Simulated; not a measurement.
# Te2Os: one candidate structure, part 3 of 4

Where does Te2Os go from the start given, structure reported for this formula (Pa-3, No. 205)?

DFT PBE, scalar-relativistic, plane waves, PAW. Earlier steps stand in the parts before.

## Step 4: Full relaxation

The input, input.yaml:

```yaml
crystal:
  lattice:
    - [6.4735257215, 0.0, 0.0]
    - [0.0, 6.4735257215, 0.0]
    - [0.0, 0.0, 6.4735257215]
  atoms:
    - { symbol: Te, position: [0.3721930732, 0.3721930732, 0.3721930732] }
    - { symbol: Te, position: [0.1278069268, 0.6278069268, 0.8721930732] }
    - { symbol: Te, position: [0.8721930732, 0.1278069268, 0.6278069268] }
    - { symbol: Te, position: [0.6278069268, 0.8721930732, 0.1278069268] }
    - { symbol: Te, position: [0.6278069268, 0.6278069268, 0.6278069268] }
    - { symbol: Te, position: [0.8721930732, 0.3721930732, 0.1278069268] }
    - { symbol: Te, position: [0.1278069268, 0.8721930732, 0.3721930732] }
    - { symbol: Te, position: [0.3721930732, 0.1278069268, 0.8721930732] }
    - { symbol: Os, position: [0.0, 0.0, 0.0] }
    - { symbol: Os, position: [0.5, 0.0, 0.5] }
    - { symbol: Os, position: [0.5, 0.5, 0.0] }
    - { symbol: Os, position: [0.0, 0.5, 0.5] }
basis:
  ecutwfc: 420
kpoints:
  mp_grid: { grid: [6, 6, 6] }
hamiltonian:
  xc: pbe
scf:
  occupations: { method: gaussian, width: 0.1 }
output:
  forces: true
  stress: true
  eigenvalues: true
relax:
  adjacent_minimum: "off"
  f_tol: 0.01
  max_steps: 80
  cell: { stress_tol: 0.05 }
```

Command:

```
$ dft run input.yaml --threads 1 --pin off --max-ram 2560MiB --backend cpu --events-out ev --progress --plain --runs-dir out
```

Output:

```text
Warning: RAYON_NUM_THREADS=1 ignored (pool sized by the plan → 1); use --threads N
Engine: dft, x86_64-unknown-linux-gnu
Pseudopotentials: kind: paw
Pseudopotential: Te, paw, valence charge 16, recommended cutoff 420 eV (normal), Te.paw
Pseudopotential: Os, paw, valence charge 16, recommended cutoff 420 eV (normal), Os.paw
Functional definition: PBE
  parameter kappa = 0.804
  parameter beta = 0.06672455060314922
  exchange = pbe_x(kappa = kappa, mu = beta*pi^2/3)
  correlation = pbe_c(beta = beta)
Crystal: 12 atoms, lattice volume = 271.283 Å³
Basis set: ecut = 420 eV, 5377 PW (Γ), exchange–correlation on 90×90×90 points (8 copies of the dense FFT grid, shifted against one another)
Bands: 116, of which v1, the nominal top of the filled ones, is band 96 counted from 1 (95 counted from 0)
Symmetry: 24 space group operations
Space group: Pa-3 (ITA 205), of the structure as read, at distance tolerance 6.5e-5 Å
k-points: 24 of 216
Non-local potential: Te, projectors of the file, l = 0: 2, l = 1: 2, l = 2: 2, l = 3: 2
Non-local potential: Os, projectors of the file, l = 0: 3, l = 1: 2, l = 2: 2, l = 3: 1
PAW form: soft (Blöchl's): semilocal exchange-correlation on the pseudo side does not see the compensation charge
PAW one-centre angular grid: Te, 590 points (default); XC on 64 Gauss nodes
PAW one-centre angular grid: Os, 590 points (default); XC on 64 Gauss nodes
Initial density: superposition of atomic densities (neutral atoms: chi_scale 0, normalization atom), corrected by the library's trained network
Initial wavefunctions: pseudopotential atomic-orbital guess
Functional: x = pbe(κ = 0.804, μ = 0.2195149727645171), c = pbe(β = 0.06672455060314922)
SCF iter   1: F=—  HF=-101378.442106 eV  |F-HF|=—  |Δ(HF+E_count)|=         —  Δρ=1.53e-3  dr2=2.92e-3  ethr=1.77e-3  ⟨swp⟩=6.0  Hψ=10239  notcnv=0  defer=49
preconditioner: auto → Resta (q_TF=auto, 2.576 Å⁻¹)  ε∞=6.7  [insulator: Δε(μ)=0.253 eV  Ē_g=8.428 eV  σ=0.100 eV  W_gap=0.89  n_scr=80 (ndim 8)  ℏωp=20.2 eV  f_vac=0.000  D(μ)=0.33/eV (n_scr^D=0)  ε∞_Penn≈6.7]
SCF iter   2: F=—  HF=-101378.444555 eV  |F-HF|=—  |Δ(HF+E_count)|=   2.45e-3  Δρ=8.89e-4  dr2=9.84e-4  ethr=1.52e-6  ⟨swp⟩=3.0  Hψ=6178  notcnv=0  defer=69
SCF iter   3: F=—  HF=-101378.445989 eV  |F-HF|=—  |Δ(HF+E_count)|=   1.43e-3  Δρ=1.56e-4  dr2=3.99e-5  ethr=5.13e-7  ⟨swp⟩=2.0  Hψ=3412  notcnv=0  defer=69
SCF iter   4: F=—  HF=-101378.445909 eV  |F-HF|=—  |Δ(HF+E_count)|=   8.00e-5  Δρ=6.09e-5  dr2=6.15e-6  ethr=2.08e-8  ⟨swp⟩=2.0  Hψ=4191  notcnv=0  defer=69
SCF iter   5: F=—  HF=-101378.445911 eV  |F-HF|=—  |Δ(HF+E_count)|=   2.26e-6  Δρ=1.46e-5  dr2=5.10e-7  ethr=3.20e-9  ⟨swp⟩=2.1  Hψ=2914  notcnv=0  defer=69
SCF iter   6: F=-101378.445911 eV  HF=-101378.445911 eV  |F-HF|=8.22e-9  |Δ(HF+E_count)|=   1.61e-7  Δρ=2.56e-6  dr2=1.55e-8  ethr=5.21e-11  ⟨swp⟩=10.6  Hψ=12794  notcnv=0
SCF 1 converged in 6 iterations: F = -101378.445911 eV  dr2 = 1.55e-8
relax step   1: F+E_penalty+E_count = -101378.44591131 eV  Δ(F+E_penalty+E_count) = +0.000e0 eV  max|allowed force component| = 5.723e-3 eV/Å  Δτ_max = 0.0000 Å  P = -0.105 GPa  Ω = 271.283 Å³  (6 SCF iters, dr2 threshold 1.00e-7 eV, accepted)
Crystal: 12 atoms, lattice volume = 270.557 Å³
Basis set: ecut = 420 eV, 5257 PW (Γ), exchange–correlation on 90×90×90 points (8 copies of the dense FFT grid, shifted against one another)
Initial density: handed on by an earlier stage of this run
Initial wavefunctions: those handed on with the density
iter 1 solved again at ethr=1.10e-7 eV; its pass at ethr=3.10e-3 eV (dr2=2.11e-4 eV) is discarded
SCF iter   1: F=—  HF=-101378.445610 eV  |F-HF|=—  |Δ(HF+E_count)|=         —  Δρ=2.69e-4  dr2=1.79e-4  ethr=1.10e-7  ⟨swp⟩=3.0  Hψ=11906  notcnv=0
preconditioner: auto → Resta (q_TF=auto, 2.577 Å⁻¹)  ε∞=6.7  [insulator: Δε(μ)=0.233 eV  Ē_g=8.445 eV  σ=0.100 eV  W_gap=0.88  n_scr=80 (ndim 8)  ℏωp=20.2 eV  f_vac=0.000  D(μ)=0.36/eV (n_scr^D=0)  ε∞_Penn≈6.7]
SCF iter   2: F=—  HF=-101378.445631 eV  |F-HF|=—  |Δ(HF+E_count)|=   2.07e-5  Δρ=1.43e-4  dr2=5.67e-5  ethr=9.34e-8  ⟨swp⟩=1.0  Hψ=2784  notcnv=0
SCF iter   3: F=—  HF=-101378.445583 eV  |F-HF|=—  |Δ(HF+E_count)|=   4.78e-5  Δρ=1.80e-5  dr2=9.81e-7  ethr=2.95e-8  ⟨swp⟩=2.0  Hψ=2967  notcnv=0
SCF iter   4: F=—  HF=-101378.445500 eV  |F-HF|=—  |Δ(HF+E_count)|=   8.29e-5  Δρ=6.06e-6  dr2=9.39e-8  ethr=5.11e-10  ⟨swp⟩=2.2  Hψ=4145  notcnv=0
iter 5 did not close the SCF: its close was put off for the readings that it lacked (scf_convergence_deferred on its scf_iter line)
SCF iter   5: F=-101378.445500 eV  HF=-101378.445500 eV  |F-HF|=2.11e-9  |Δ(HF+E_count)|=   4.59e-8  Δρ=1.24e-6  dr2=4.62e-9  ethr=4.89e-11  ⟨swp⟩=2.0  Hψ=3813  notcnv=0
SCF iter   6: F=-101378.445500 eV  HF=-101378.445500 eV  |F-HF|=4.37e-11  |Δ(HF+E_count)|=   2.66e-9  Δρ=2.58e-7  dr2=1.98e-10  ethr=2.41e-12  ⟨swp⟩=3.1  Hψ=9285  notcnv=0
SCF 2 converged in 6 iterations: F = -101378.445500 eV  dr2 = 1.98e-10
relax step   2: F+E_penalty+E_count = -101378.44550010 eV  Δ(F+E_penalty+E_count) = +4.112e-4 eV  max|allowed force component| = 1.864e-2 eV/Å  Δτ_max = 0.0034 Å  P = +0.239 GPa  Ω = 270.557 Å³  energy of the carried Pulay correction = +1.938e-4 eV  (6 SCF iters, dr2 threshold 2.76e-8 eV, rejected (line search))
Crystal: 12 atoms, lattice volume = 271.056 Å³
iter 1 solved again at ethr=4.92e-8 eV; its pass at ethr=3.10e-3 eV (dr2=9.45e-5 eV) is discarded
SCF iter   1: F=—  HF=-101378.446208 eV  |F-HF|=—  |Δ(HF+E_count)|=         —  Δρ=1.96e-4  dr2=8.13e-5  ethr=4.92e-8  ⟨swp⟩=3.0  Hψ=10775  notcnv=0
preconditioner: auto → Resta (q_TF=auto, 2.576 Å⁻¹)  ε∞=6.7  [insulator: Δε(μ)=0.245 eV  Ē_g=8.433 eV  σ=0.100 eV  W_gap=0.89  n_scr=80 (ndim 8)  ℏωp=20.2 eV  f_vac=0.000  D(μ)=0.34/eV (n_scr^D=0)  ε∞_Penn≈6.7]
SCF iter   2: F=—  HF=-101378.446236 eV  |F-HF|=—  |Δ(HF+E_count)|=   2.76e-5  Δρ=1.04e-4  dr2=2.55e-5  ethr=4.24e-8  ⟨swp⟩=1.0  Hψ=2784  notcnv=0
SCF iter   3: F=—  HF=-101378.446191 eV  |F-HF|=—  |Δ(HF+E_count)|=   4.49e-5  Δρ=1.34e-5  dr2=5.37e-7  ethr=1.33e-8  ⟨swp⟩=2.0  Hψ=2970  notcnv=0
SCF iter   4: F=—  HF=-101378.446076 eV  |F-HF|=—  |Δ(HF+E_count)|=   1.15e-4  Δρ=4.50e-6  dr2=5.21e-8  ethr=2.80e-10  ⟨swp⟩=2.8  Hψ=5168  notcnv=0
SCF iter   5: F=—  HF=-101378.446076 eV  |F-HF|=—  |Δ(HF+E_count)|=   2.50e-8  Δρ=8.57e-7  dr2=2.20e-9  ethr=2.71e-11  ⟨swp⟩=2.0  Hψ=3725  notcnv=0
SCF iter   6: F=-101378.446076 eV  HF=-101378.446076 eV  |F-HF|=2.91e-11  |Δ(HF+E_count)|=   1.47e-9  Δρ=1.73e-7  dr2=9.16e-11  ethr=1.00e-12  ⟨swp⟩=4.4  Hψ=10955  notcnv=0
SCF 3 converged in 6 iterations: F = -101378.446076 eV  dr2 = 9.16e-11
relax step   3: F+E_penalty+E_count = -101378.44607645 eV  Δ(F+E_penalty+E_count) = -1.651e-4 eV  max|allowed force component| = 1.927e-4 eV/Å  Δτ_max = 0.0008 Å  P = +0.002 GPa  Ω = 271.056 Å³  energy of the carried Pulay correction = +6.044e-5 eV  (6 SCF iters, accepted)
Initial wavefunctions: pseudopotential atomic-orbital guess (no wavefunctions were taken with the density)
iter 1 solved again at ethr=6.40e-8 eV; its pass at ethr=3.10e-3 eV (dr2=1.23e-4 eV) is discarded
SCF iter   1: F=—  HF=-101378.446145 eV  |F-HF|=—  |Δ(HF+E_count)|=         —  Δρ=1.43e-6  dr2=8.99e-10  ethr=6.40e-8  ⟨swp⟩=4.0  Hψ=18812  notcnv=0
eigensolver tolerance schedule: the retry pair's looser diagonalisation over-reported the residual by 136567.43 of it (diagonalisation noise at an unbounded share of the residual, at the tolerance the schedule requests for it); recorded, not acted on — ethr = c·dr2/N_el stays at c = 1.0e-1
preconditioner: auto → Resta (q_TF=auto, 2.576 Å⁻¹)  ε∞=6.7  [insulator: Δε(μ)=0.246 eV  Ē_g=8.433 eV  σ=0.100 eV  W_gap=0.89  n_scr=80 (ndim 8)  ℏωp=20.2 eV  f_vac=0.000  D(μ)=0.34/eV (n_scr^D=0)  ε∞_Penn≈6.7]
SCF iter   2: F=—  HF=-101378.446015 eV  |F-HF|=—  |Δ(HF+E_count)|=   1.29e-4  Δρ=7.36e-7  dr2=3.15e-10  ethr=1.00e-12  ⟨swp⟩=3.8  Hψ=7611  notcnv=0
iter 3 did not close the SCF: its close was put off for the readings that it lacked (scf_convergence_deferred on its scf_iter line)
SCF iter   3: F=-101378.446015 eV  HF=-101378.446015 eV  |F-HF|=2.91e-11  |Δ(HF+E_count)|=  8.73e-11  Δρ=1.94e-7  dr2=2.42e-11  ethr=1.00e-12  ⟨swp⟩=1.0  Hψ=2784  notcnv=0
iter 4 did not close the SCF: its close was put off for the readings that it lacked (scf_convergence_deferred on its scf_iter line)
SCF iter   4: F=-101378.446015 eV  HF=-101378.446015 eV  |F-HF|=4.37e-11  |Δ(HF+E_count)|=  4.37e-11  Δρ=3.59e-8  dr2=2.54e-12  ethr=1.00e-12  ⟨swp⟩=1.0  Hψ=2784  notcnv=0
iter 5 did not close the SCF: its close was put off for the readings that it lacked (scf_convergence_deferred on its scf_iter line)
SCF iter   5: F=-101378.446015 eV  HF=-101378.446015 eV  |F-HF|=2.91e-11  |Δ(HF+E_count)|=  1.46e-11  Δρ=1.01e-8  dr2=2.42e-13  ethr=1.00e-12  ⟨swp⟩=1.0  Hψ=2784  notcnv=0
iter 6 did not close the SCF: its close was put off for the readings that it lacked (scf_convergence_deferred on its scf_iter line)
SCF iter   6: F=-101378.446015 eV  HF=-101378.446015 eV  |F-HF|=7.28e-11  |Δ(HF+E_count)|=  7.28e-11  Δρ=1.84e-9  dr2=9.23e-15  ethr=1.00e-12  ⟨swp⟩=1.0  Hψ=2784  notcnv=0
SCF iter   7: F=-101378.446015 eV  HF=-101378.446015 eV  |F-HF|=0.00e0  |Δ(HF+E_count)|=  5.82e-11  Δρ=5.71e-10  dr2=9.82e-16  ethr=1.00e-12  ⟨swp⟩=2.5  Hψ=6491  notcnv=0
SCF 4 converged in 7 iterations: F = -101378.446015 eV  dr2 = 9.82e-16
relax step   4: F+E_penalty+E_count = -101378.44601514 eV  Δ(F+E_penalty+E_count) = +6.131e-5 eV  max|allowed force component| = 1.947e-4 eV/Å  Δτ_max = 0.0000 Å  P = +0.002 GPa  Ω = 271.056 Å³  stress off target by 1.97e-3 GPa  SCF on the basis re-selected at this cell (its energy is not comparable with the rows above)  (7 SCF iters)
basis re-selected at this cell: Δ(F+E_penalty+E_count) = +6.131e-5 eV, ΔP = +0.000 GPa vs the last step (what re-selecting the basis moved, of the pressure what is left beyond the Pulay correction that the steps carried, after the strain that the cell walked since its last selection, with what the two solves' SCF thresholds leave and, on support functions, any second-order correction that the steps lacked; it is no measure of the basis error at this ecutwfc). This SCF's stress stands 1.97e-3 GPa from its target on what of the cell is left free (relax.cell.stress_tol is 5.00e-2 GPa) and its largest allowed force component is 1.95e-4 eV/Å (relax.f_tol is 1.00e-2 eV/Å): within both
SCF converged after 7 iterations
Free energy (F): -101378.446015 eV
Harris-Foulkes:  -101378.446015 eV  (|F-HF|=0.00e0)
Internal energy: -101378.444303 eV  (E = F + TS)
E sigma→0 (E₀):  -101378.445159 eV
Entropy (-TS):   -0.001712 eV (-0.143 meV/atom)
Fermi energy:    14.517693 eV
--- Per-component energies (eV) ---
  E_band       = -2286.734304
  E_kinetic    = 3714.447831
  E_local      = -12737.931730  (includes V_loc(G=0)·N_el)
  E_nonlocal   = -2488.489653
  E_hartree    = 7547.037855
  E_xc         = -2065.452916
  E_vxc        = -1976.012398  (∫ρ·V_xc dr)
  E_paw        = -73355.867131  (= ΣΔE_a)
  E_vpaw       = -3892.822131  (= ΣTr[D̂ρ^β])
  E_aug_tail   = -0.001937  (compensation charges beyond the density's cutoff)
  E_ewald      = -21992.186622
  E_smearing   = -0.001712  (= −TS)
  E_closure    = 0.000000  (closes the sum)
  Σ components = -101378.446015   (vs F -101378.446015, Δ=0.00e0)
--- Forces (eV/Å), atoms counted from 1 ---
  atom   1  Te    -0.00019473    -0.00019473    -0.00019473
  atom   2  Te     0.00019473     0.00019473    -0.00019473
  atom   3  Te    -0.00019473     0.00019473     0.00019473
  atom   4  Te     0.00019473    -0.00019473     0.00019473
  atom   5  Te     0.00019473     0.00019473     0.00019473
  atom   6  Te    -0.00019473    -0.00019473     0.00019473
  atom   7  Te     0.00019473    -0.00019473    -0.00019473
  atom   8  Te    -0.00019473     0.00019473    -0.00019473
  atom   9  Os    -0.00000000    -0.00000000    -0.00000000
  atom  10  Os     0.00000000    -0.00000000     0.00000000
  atom  11  Os     0.00000000     0.00000000    -0.00000000
  atom  12  Os     0.00000000     0.00000000     0.00000000
  max |Σ_I F_I| component: 3.60e-18 eV/Å
--- Stress (GPa, compression-positive) ---
        0.001973      -0.000000       0.000000
       -0.000000       0.001973       0.000000
        0.000000       0.000000       0.001973
  P = ⅓ Tr σ = 0.0020 GPa (0.020 kbar)
--- Band table (eV; the first three rows and the last of 24) ---
  k-point 0: bands = ["-70.4767", "-70.4766", "-70.4766", "-70.4766", "-30.0582", "-30.0582", "-30.0582", "-30.0574", "-30.0574", "-30.0574", "-30.0574", "-30.0574", "-29.8082", "-29.8082", "-29.8082", "-29.8081", "-22.6788", "-22.6788", "-22.6788", "-22.6739", "-22.6044", "-22.6044", "-22.6044", "-22.5976", "-22.5976", "-22.5963", "-22.5963", "-22.5963", "-22.5815", "-22.5752", "-22.5752", "-22.5749", "-22.5749", "-22.5749", "-22.5740", "-22.5740", "-22.5740", "-22.5698", "-22.5698", "-22.5698", "-22.4971", "-22.4971", "-22.4971", "-22.4929", "-22.4929", "-22.4929", "-22.4902", "-22.4902", "-22.4860", "-22.4860", "-22.4860", "-22.4846", "-22.4846", "-22.4833", "-22.4833", "-22.4833", "0.6314", "2.5119", "2.5119", "2.5119", "3.7054", "3.7054", "3.7054", "4.8848", "8.6503", "8.6503", "8.6503", "9.5640", "9.5640", "9.5640", "10.0388", "10.0388", "10.0388", "10.7255", "10.7255", "10.7644", "10.7644", "10.7644", "10.8485", "10.8485", "11.7081", "13.0784", "13.0784", "13.0784", "13.1998", "13.1998", "13.1998", "13.4200", "13.4200", "13.6097", "13.6097", "13.6097", "13.9286", "14.2325", "14.2325", "14.2325", "14.2653", "16.1731", "16.1731", "16.1731", "16.9360", "16.9360", "16.9360", "18.7705", "18.7705", "18.7705", "19.2792", "19.5770", "19.5770", "20.1611", "20.1611", "20.1611", "21.1954", "21.1954", "21.1954", "22.0862"]
  k-point 1: bands = ["-70.4767", "-70.4767", "-70.4766", "-70.4766", "-30.0582", "-30.0582", "-30.0582", "-30.0575", "-30.0575", "-30.0575", "-30.0575", "-30.0574", "-29.8082", "-29.8082", "-29.8082", "-29.8081", "-22.6785", "-22.6784", "-22.6781", "-22.6740", "-22.6042", "-22.6041", "-22.6041", "-22.5983", "-22.5976", "-22.5969", "-22.5968", "-22.5965", "-22.5815", "-22.5757", "-22.5757", "-22.5756", "-22.5749", "-22.5742", "-22.5740", "-22.5737", "-22.5735", "-22.5699", "-22.5697", "-22.5697", "-22.4966", "-22.4965", "-22.4963", "-22.4930", "-22.4928", "-22.4922", "-22.4907", "-22.4898", "-22.4865", "-22.4861", "-22.4859", "-22.4854", "-22.4845", "-22.4838", "-22.4837", "-22.4834", "0.7219", "2.3202", "2.5465", "2.5549", "3.7179", "3.7220", "3.7281", "4.7252", "8.5800", "8.7182", "8.8784", "9.1511", "9.4725", "9.5560", "9.8956", "10.0147", "10.2640", "10.5347", "10.6948", "10.7864", "10.8925", "10.9526", "11.2206", "11.3879", "11.5151", "12.5817", "12.5981", "13.0706", "13.2085", "13.3162", "13.3965", "13.4991", "13.6016", "13.6253", "13.6458", "13.7419", "14.0873", "14.1192", "14.1834", "14.3108", "14.6717", "16.0879", "16.1651", "16.2251", "16.6401", "16.8760", "17.1098", "18.3830", "18.5923", "18.6270", "18.6929", "19.4423", "19.4968", "20.1100", "20.3719", "20.7042", "20.8371", "21.1086", "21.4458", "21.7209"]
  k-point 2: bands = ["-70.4767", "-70.4767", "-70.4766", "-70.4766", "-30.0581", "-30.0581", "-30.0580", "-30.0577", "-30.0576", "-30.0576", "-30.0575", "-30.0574", "-29.8082", "-29.8082", "-29.8082", "-29.8081", "-22.6779", "-22.6778", "-22.6767", "-22.6743", "-22.6036", "-22.6034", "-22.6033", "-22.5999", "-22.5982", "-22.5980", "-22.5976", "-22.5970", "-22.5812", "-22.5777", "-22.5766", "-22.5764", "-22.5745", "-22.5740", "-22.5729", "-22.5726", "-22.5726", "-22.5700", "-22.5699", "-22.5697", "-22.4955", "-22.4952", "-22.4943", "-22.4933", "-22.4922", "-22.4921", "-22.4906", "-22.4886", "-22.4880", "-22.4875", "-22.4868", "-22.4856", "-22.4851", "-22.4845", "-22.4841", "-22.4835", "0.9850", "1.8789", "2.6256", "2.6435", "3.7462", "3.7608", "3.8001", "4.3647", "8.4170", "8.6175", "8.9376", "9.0200", "9.4699", "9.5347", "10.0838", "10.0950", "10.4193", "10.4820", "10.6173", "10.7474", "11.2001", "11.2403", "11.4392", "11.8933", "11.8965", "12.0937", "12.3273", "12.4962", "13.1361", "13.1639", "13.5172", "13.5846", "13.6539", "13.7145", "13.7546", "13.8723", "14.0172", "14.2413", "14.2490", "14.4255", "15.3582", "15.9878", "16.2372", "16.4800", "16.4977", "16.8011", "17.3945", "17.4576", "18.1242", "18.2680", "18.5235", "19.1111", "19.6027", "19.7609", "19.7772", "20.0803", "20.8361", "20.8500", "21.2754", "21.4297"]
  k-point 23: bands = ["-70.4767", "-70.4767", "-70.4767", "-70.4767", "-30.0581", "-30.0581", "-30.0581", "-30.0581", "-30.0575", "-30.0575", "-30.0575", "-30.0575", "-29.8082", "-29.8082", "-29.8082", "-29.8082", "-22.6739", "-22.6739", "-22.6739", "-22.6739", "-22.6049", "-22.6049", "-22.6049", "-22.6049", "-22.5977", "-22.5977", "-22.5977", "-22.5977", "-22.5799", "-22.5799", "-22.5799", "-22.5799", "-22.5730", "-22.5730", "-22.5730", "-22.5730", "-22.5698", "-22.5698", "-22.5698", "-22.5698", "-22.4933", "-22.4933", "-22.4933", "-22.4933", "-22.4890", "-22.4890", "-22.4890", "-22.4890", "-22.4880", "-22.4880", "-22.4880", "-22.4880", "-22.4863", "-22.4863", "-22.4863", "-22.4863", "2.3822", "2.3822", "2.3822", "2.3822", "3.2089", "3.2089", "3.2089", "3.2089", "8.7419", "8.7419", "8.7419", "8.7419", "10.3342", "10.3342", "10.3342", "10.3342", "10.6455", "10.6455", "10.6455", "10.6455", "12.5270", "12.5270", "12.5270", "12.5270", "12.5454", "12.5454", "12.5454", "12.5454", "12.9693", "12.9693", "12.9693", "12.9693", "13.0765", "13.0765", "13.0765", "13.0765", "13.5723", "13.5723", "13.5723", "13.5723", "15.9741", "15.9741", "15.9741", "15.9741", "17.4053", "17.4053", "17.4053", "17.4053", "18.1384", "18.1384", "18.1384", "18.1384", "20.3334", "20.3334", "20.3334", "20.3334", "20.5427", "20.5427", "20.5427", "20.5427"]
--- Relaxed structure (3 steps of the walk, 2 accepted, 1 SCFs on fresh bases) ---
  F+E_penalty+E_count = -101378.44601514 eV   max|allowed force component| = 1.947e-4 eV/Å   (the final SCF, on the basis selected at the relaxed cell)
  cell:  # Å, volume = 271.0564 Å³
    - [6.471722812067846, 9.629649721936178e-35, 0.0]
    - [9.629649721936178e-35, 6.471722812067846, 0.0]
    - [0.0, 0.0, 6.471722812067846]
  atoms:
    - { symbol: Te, position: [0.372124401440598, 0.372124401440598, 0.372124401440598] }
    - { symbol: Te, position: [0.12787559855940203, 0.627875598559402, 0.872124401440598] }
    - { symbol: Te, position: [0.872124401440598, 0.12787559855940203, 0.627875598559402] }
    - { symbol: Te, position: [0.627875598559402, 0.872124401440598, 0.12787559855940203] }
    - { symbol: Te, position: [0.627875598559402, 0.627875598559402, 0.627875598559402] }
    - { symbol: Te, position: [0.872124401440598, 0.372124401440598, 0.12787559855940203] }
    - { symbol: Te, position: [0.12787559855940203, 0.872124401440598, 0.372124401440598] }
    - { symbol: Te, position: [0.372124401440598, 0.12787559855940203, 0.872124401440598] }
    - { symbol: Os, position: [-4.187062117033969e-21, 6.978436861723278e-22, 2.093531058516983e-21] }
    - { symbol: Os, position: [0.5, 6.97843686172327e-22, 0.5] }
    - { symbol: Os, position: [0.5, 0.5, 2.093531058516983e-21] }
    - { symbol: Os, position: [-4.187062117033966e-21, 0.5, 0.5] }
```

Wall time 97 s (1 thread of Intel Xeon 6975P-C (Granite Rapids), shared host); peak memory 0.9 GiB.

Step by step:

```
step  E - E(step 1) (eV/cell)  largest force component (eV/Å)  pressure (GPa)  volume (Å³)
   1                   0.0000                          0.0057           -0.11       271.28
   2                   0.0004                          0.0186            0.24       270.56
   3                  -0.0002                          0.0002            0.00       271.06
   4                  -0.0001                          0.0002            0.00       271.06
```

Step 1 is the start. Step 4 repeats the geometry before it on a plane-wave basis chosen anew for that cell, so its energy need not be comparable with the rows above. Step 2 was tried and not accepted.

|  | before | after | change |
| --- | --- | --- | --- |
| a (Å) | 6.474 | 6.472 | 0.0 % |
| b (Å) | 6.474 | 6.472 | 0.0 % |
| c (Å) | 6.474 | 6.472 | 0.0 % |
| volume (Å³/atom) | 22.61 | 22.59 | -0.1 % |
| shortest distance (Å) | 2.678 | 2.678 | 0.0 % |
| space group (0.01 Å) | Pa-3 | Pa-3 | same |

The run keeps the 24 symmetry operations of the start, so it could not have lowered the symmetry.

(Continued in part 4 of 4.)
